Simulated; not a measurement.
# MgBr (doublet): one geometry, many settings, part 2 of 2

Gaussian basis; the settings change from run to run. Earlier steps stand in the parts before.

### Step 7. CCSDT on ROHF/def2-SVP

File in.yaml:

```yaml
crystal:
  periodic: [false, false, false]
  atoms:
    - {symbol: Br, position_ang: [0.000000, 0.000000, 0.000000]}
    - {symbol: Mg, position_ang: [0.000000, 0.000000, 2.474900]}
basis:
  gaussian: {orbitals: def2-SVP}
magnetization: {spin_polarized: false, initial_magnetization: 1}
hamiltonian: {pseudopotentials: {relativity: scalar}}
correlation: {method: ccsdt, electrons: outside_noble_gas, diis_vectors: 4}
```

Launch:

```sh
> dft run in.yaml --threads 1 --pin off --events-out ev --progress --plain --max-ram 2393MiB
```

The log of the run:

```text
Functional definition: HF
  name "HF"
  cite "Fock, Z. Phys. 61, 126 (1930) doi:10.1007/BF01340294"
  parent pbe
  exchange = exact_x
  correlation = 0
731 factors; integrals over basis functions are off by at most 2.3e-7 eV
mean field evaluation 1: about -76100.3292 eV, gradient 1.1e1 eV
mean field evaluation 2: about -76100.3621 eV, gradient 1.1e1 eV
mean field evaluation 4: about -76101.3221 eV, gradient 1.2e0 eV
mean field evaluation 8: about -76101.3600 eV, gradient 7.8e-2 eV
mean field evaluation 16: about -76100.3292 eV, gradient 1.1e1 eV
mean field evaluation 32: about -76097.5171 eV, gradient 1.9e-2 eV
mean field evaluation 64: about -76097.5169 eV, gradient 1.1e-1 eV
mean field -76101.36030563 eV, -2796.6734078773 hartree, gradient 2.2e-6 eV, S^2 0.750000; 1 other end points of the search recorded, 0 dependent functions left out
mean field evaluation 96: about -76101.2879 eV, gradient 1.4e0 eV
determinant -76101.36030563 eV, -2796.6734078773 hartree, with singles and doubles -76105.24951770 eV, -2796.8163337845 hartree
determinant -76097.98641596 eV, -2796.5494197188 hartree, with singles and doubles -76102.02679508 eV, -2796.6979009127 hartree
19 core orbitals not correlated: weight in the atoms' cores, before any rotation towards them, 1.000 or more for the frozen orbitals, at most 0.000 for the correlated occupied ones
reference -76101.36030563 eV, -2796.6734078773 hartree; 5, 4 occupied and 26, 27 virtual orbitals, 731 factors
second order -3.57258305 eV of doubles, -0.00364606 eV of singles
cycle   1  -3.82184889 eV  change   -2.5e-1 eV  update   5.1e-2
cycle   2  -3.94439329 eV  change   -1.2e-1 eV  update   2.4e-2
cycle   3  -4.01976518 eV  change   -7.5e-2 eV  update   1.7e-2
cycle   4  -4.00401634 eV  change    1.6e-2 eV  update   5.9e-3
cycle   5  -4.00375193 eV  change    2.6e-4 eV  update   3.1e-3
cycle   6  -4.00451065 eV  change   -7.6e-4 eV  update   1.4e-3
cycle   7  -4.00483292 eV  change   -3.2e-4 eV  update   6.4e-4
cycle   8  -4.00529199 eV  change   -4.6e-4 eV  update   2.8e-4
cycle   9  -4.00537313 eV  change   -8.1e-5 eV  update   1.3e-4
cycle  10  -4.00546037 eV  change   -8.7e-5 eV  update   6.7e-5
cycle  11  -4.00548366 eV  change   -2.3e-5 eV  update   2.8e-5
cycle  12  -4.00548600 eV  change   -2.3e-6 eV  update   1.4e-5
cycle  13  -4.00548735 eV  change   -1.3e-6 eV  update   7.7e-6
cycle  14  -4.00548634 eV  change    1.0e-6 eV  update   4.2e-6
cycle  15  -4.00548679 eV  change   -4.5e-7 eV  update   2.8e-6
cycle  16  -4.00548768 eV  change   -8.9e-7 eV  update   1.5e-6
cycle  17  -4.00548832 eV  change   -6.4e-7 eV  update   7.4e-7
Total energy: -76105.36579395 eV, -2796.8206068580 hartree
Relativity: scalar
```

Wall time 4.6 s (1 thread of Arm Neoverse V1, shared host).

From the report: correlation -4.0055 eV; T1 0.018; largest double amplitude 0.03.

### Step 8. BCCD on ROHF/def2-mTZVP

File in.yaml:

```yaml
crystal:
  periodic: [false, false, false]
  atoms:
    - {symbol: Br, position_ang: [0.000000, 0.000000, 0.000000]}
    - {symbol: Mg, position_ang: [0.000000, 0.000000, 2.474900]}
basis:
  gaussian: {orbitals: def2-mTZVP}
magnetization: {spin_polarized: false, initial_magnetization: 1}
correlation: {method: bccd, electrons: outside_noble_gas}
output: {forces: true}
```

Same command.

The log of the run:

```text
Functional definition: HF
  name "HF"
  cite "Fock, Z. Phys. 61, 126 (1930) doi:10.1007/BF01340294"
  parent pbe
  exchange = exact_x
  correlation = 0
465 factors; integrals over basis functions are off by at most 3.0e-4 eV
mean field evaluation 1: about -75431.2410 eV, gradient 1.2e1 eV
mean field evaluation 2: about -75431.2462 eV, gradient 1.2e1 eV
mean field evaluation 4: about -75432.0674 eV, gradient 1.2e0 eV
mean field evaluation 8: about -75432.0957 eV, gradient 9.1e-5 eV
mean field evaluation 16: about -75432.0617 eV, gradient 1.2e0 eV
mean field evaluation 32: about -75428.4800 eV, gradient 5.9e-1 eV
mean field -75432.09574619 eV, -2772.0783889618 hartree, gradient 2.7e-6 eV, S^2 0.750000; 0 other end points of the search recorded, 0 dependent functions left out
19 core orbitals not correlated: weight in the atoms' cores, before any rotation towards them, 1.000 or more for the frozen orbitals, at most 0.000 for the correlated occupied ones
reference -75432.09574619 eV, -2772.0783889618 hartree; 5, 4 occupied and 26, 27 virtual orbitals, 465 factors
second order -3.74028484 eV of doubles, -0.00594158 eV of singles
cycle   1  -3.99655954 eV  change   -2.5e-1 eV  update   3.6e-2
cycle   2  -4.06392508 eV  change   -6.7e-2 eV  update   1.5e-2
cycle   3  -4.07100071 eV  change   -7.1e-3 eV  update   7.1e-3
cycle   4  -4.06782378 eV  change    3.2e-3 eV  update   3.2e-3
cycle   5  -4.06742865 eV  change    4.0e-4 eV  update   1.2e-3
cycle   6  -4.06761295 eV  change   -1.8e-4 eV  update   3.2e-4
cycle   7  -4.06771653 eV  change   -1.0e-4 eV  update   9.0e-5
cycle   8  -4.06770306 eV  change    1.3e-5 eV  update   2.0e-5
cycle   9  -4.06770376 eV  change   -7.0e-7 eV  update   5.4e-6
cycle  10  -4.06770455 eV  change   -7.9e-7 eV  update   1.9e-6
the calculation of the forces begins
Total energy: -75436.16345074 eV, -2772.2278743467 hartree
Atom 0 at     0.000000     0.000000     0.000000 Å, force     0.000000    -0.000000     0.448442 eV/Å
Atom 1 at     0.000000     0.000000     2.474900 Å, force     0.000000     0.000000    -0.448442 eV/Å
Dipole moment:     0.000000    -0.000000     1.212853 e Å
```

Run time: 2.4 s. Hardware: 1 thread of Arm Neoverse V1, shared host.

From the report: correlation -4.0677 eV; largest double amplitude 0.04.

### Step 9. MP2 on UHF/pcseg-2

File in.yaml:

```yaml
crystal:
  periodic: [false, false, false]
  atoms:
    - {symbol: Br, position_ang: [0.000000, 0.000000, 0.000000]}
    - {symbol: Mg, position_ang: [0.000000, 0.000000, 2.474900]}
basis:
  gaussian: {orbitals: pcseg-2, fitting: {mean_field: def2-universal-jkfit}}
magnetization: {spin_polarized: true, initial_magnetization: 1}
correlation: {method: mp2, electrons: outside_noble_gas}
```

Launched as before.

The log of the run:

```text
Functional definition: HF
  name "HF"
  cite "Fock, Z. Phys. 61, 126 (1930) doi:10.1007/BF01340294"
  parent pbe
  exchange = exact_x
  correlation = 0
378 factors; integrals over basis functions are off by at most 3.2e-1 eV
mean field evaluation 1: about -75431.9673 eV, gradient 8.8e0 eV
mean field evaluation 2: about -75432.7660 eV, gradient 4.9e0 eV
mean field evaluation 4: about -75432.9752 eV, gradient 6.6e-1 eV
mean field evaluation 8: about -75432.9912 eV, gradient 1.9e-6 eV
mean field -75432.99124913 eV, -2772.1112980875 hartree, gradient 1.9e-6 eV, S^2 0.751600; 0 other end points of the search recorded, 0 dependent functions left out
19 core orbitals not correlated: weight in the atoms' cores, before any rotation towards them, 1.000 or more for the frozen orbitals, at most 0.000 for the correlated occupied ones
reference -75432.99124913 eV, -2772.1112980875 hartree; 5, 4 occupied and 38, 39 virtual orbitals, 378 factors
second order -4.70288065 eV of doubles, -0.00000000 eV of singles
Total energy: -75437.69412977 eV, -2772.2841257635 hartree
```

Wall time 0.48 s (1 thread of Arm Neoverse V1, shared host).

From the report: ⟨S²⟩ of the determinant 0.752 (pure doublet: 0.75).

### Step 10. CCSDT(Q)/B on ROHF/6-31G

File in.yaml:

```yaml
crystal:
  periodic: [false, false, false]
  atoms:
    - {symbol: Br, position_ang: [0.000000, 0.000000, 0.000000]}
    - {symbol: Mg, position_ang: [0.000000, 0.000000, 2.474900]}
basis:
  gaussian: {orbitals: 6-31G}
magnetization: {spin_polarized: false, initial_magnetization: 1}
correlation: {method: ccsdt_q_b, electrons: outside_noble_gas, diis_vectors: 12}
output: {forces: true}
```

Same command.

The log of the run:

```text
Functional definition: HF
  name "HF"
  cite "Fock, Z. Phys. 61, 126 (1930) doi:10.1007/BF01340294"
  parent pbe
  exchange = exact_x
  correlation = 0
669 factors; integrals over basis functions are off by at most 1.2e-7 eV
mean field evaluation 1: about -75421.2015 eV, gradient 1.1e1 eV
mean field evaluation 2: about -75421.2154 eV, gradient 1.1e1 eV
mean field evaluation 4: about -75422.1162 eV, gradient 1.2e0 eV
mean field evaluation 8: about -75422.1450 eV, gradient 6.8e-5 eV
mean field evaluation 16: about -75422.1105 eV, gradient 6.3e-2 eV
mean field evaluation 32: about -75418.6840 eV, gradient 2.7e-1 eV
mean field evaluation 64: about -75418.6845 eV, gradient 7.3e-3 eV
mean field -75422.14503541 eV, -2771.7127070852 hartree, gradient 5.3e-6 eV, S^2 0.750000; 1 other end points of the search recorded, 0 dependent functions left out
determinant -75422.14503541 eV, -2771.7127070852 hartree, with singles and doubles -75423.54434712 eV, -2771.7641308422 hartree
determinant -75418.68447395 eV, -2771.5855337974 hartree, with singles and doubles -75420.24682186 eV, -2771.6429490239 hartree
19 core orbitals not correlated: weight in the atoms' cores, before any rotation towards them, 1.000 or more for the frozen orbitals, at most 0.000 for the correlated occupied ones
reference -75422.14503541 eV, -2771.7127070852 hartree; 5, 4 occupied and 18, 19 virtual orbitals, 669 factors
second order -1.20279347 eV of doubles, -0.00487330 eV of singles
cycle   1  -1.34301647 eV  change   -1.4e-1 eV  update   5.6e-2
cycle   2  -1.42549205 eV  change   -8.2e-2 eV  update   2.5e-2
cycle   3  -1.47385962 eV  change   -4.8e-2 eV  update   1.7e-2
cycle   4  -1.47690798 eV  change   -3.0e-3 eV  update   6.3e-3
cycle   5  -1.47512443 eV  change    1.8e-3 eV  update   2.9e-3
cycle   6  -1.47570906 eV  change   -5.8e-4 eV  update   1.2e-3
cycle   7  -1.47608689 eV  change   -3.8e-4 eV  update   5.2e-4
cycle   8  -1.47614075 eV  change   -5.4e-5 eV  update   2.0e-4
cycle   9  -1.47617006 eV  change   -2.9e-5 eV  update   8.0e-5
cycle  10  -1.47616414 eV  change    5.9e-6 eV  update   3.0e-5
cycle  11  -1.47615600 eV  change    8.1e-6 eV  update   1.3e-5
cycle  12  -1.47615881 eV  change   -2.8e-6 eV  update   6.0e-6
cycle  13  -1.47616114 eV  change   -2.3e-6 eV  update   3.1e-6
cycle  14  -1.47615921 eV  change    1.9e-6 eV  update   1.4e-6
cycle  15  -1.47615910 eV  change    1.1e-7 eV  update   6.2e-7
perturbative correction 0.00156761 eV, 0.0000576085 hartree
the calculation of the forces begins
Total energy: -75423.61962690 eV, -2771.7668973229 hartree
Atom 0 at     0.000000     0.000000     0.000000 Å, force     0.000000    -0.000000     0.014273 eV/Å
Atom 1 at     0.000000     0.000000     2.474900 Å, force    -0.000000    -0.000000    -0.014273 eV/Å
Dipole moment:    -0.000000     0.000000     0.884455 e Å
```

Run time: 24 s. Hardware: 1 thread of Arm Neoverse V1, shared host; peak memory 0.31 GiB.

From the report: correlation -1.4746 eV; T1 0.021; largest double amplitude 0.04.

### Step 11. The runs in one table

```csv
level,correlated,functions,energy (eV),time
CCSD(T) on UHF/6-31G,valence,42,-75427.1230,3.9 s
CCSD on ROHF/cc-pVDZ (relativity set),valence,45,-76114.4812,2.4 s
"CASSCF(5,5)/6-31G (relativity set)",,42,-76112.9521,3.3 s
HF (ROHF)/aug-cc-pVDZ (relativity set),,63,-76110.4332,3 s
BCCD(T)/6-31G (on PBE orbitals),all,42,-75428.3769,4.8 s
CCSDT on ROHF/def2-SVP (relativity set),outside noble gas,50,-76105.3658,4.6 s
BCCD on ROHF/def2-mTZVP,outside noble gas,50,-75436.1635,2.4 s
MP2 on UHF/pcseg-2,outside noble gas,62,-75437.6941,0.48 s
CCSDT(Q)/B on ROHF/6-31G,outside noble gas,42,-75423.6196,24 s
```

### Step 12. Outcome

The summary covers parts 1 to 2.

| quantity | value |
| --- | --- |
| runs | 9 |
| quickest | MP2 on UHF/pcseg-2, 0.48 s |
| slowest | CCSDT(Q)/B on ROHF/6-31G, 24 s |

**Reading.** Total energies in different bases, with other cores or another treatment of relativity can't be set against each other. «valence» and «outside noble gas» are the program's key words; the logs give how many orbitals each freezes, and for Ga to Kr the 3d shell needn't follow the word's plain sense. CCSDT(Q)/B on ROHF/6-31G took 50 times as long as MP2 on UHF/pcseg-2; the jobs differ in more than the method.
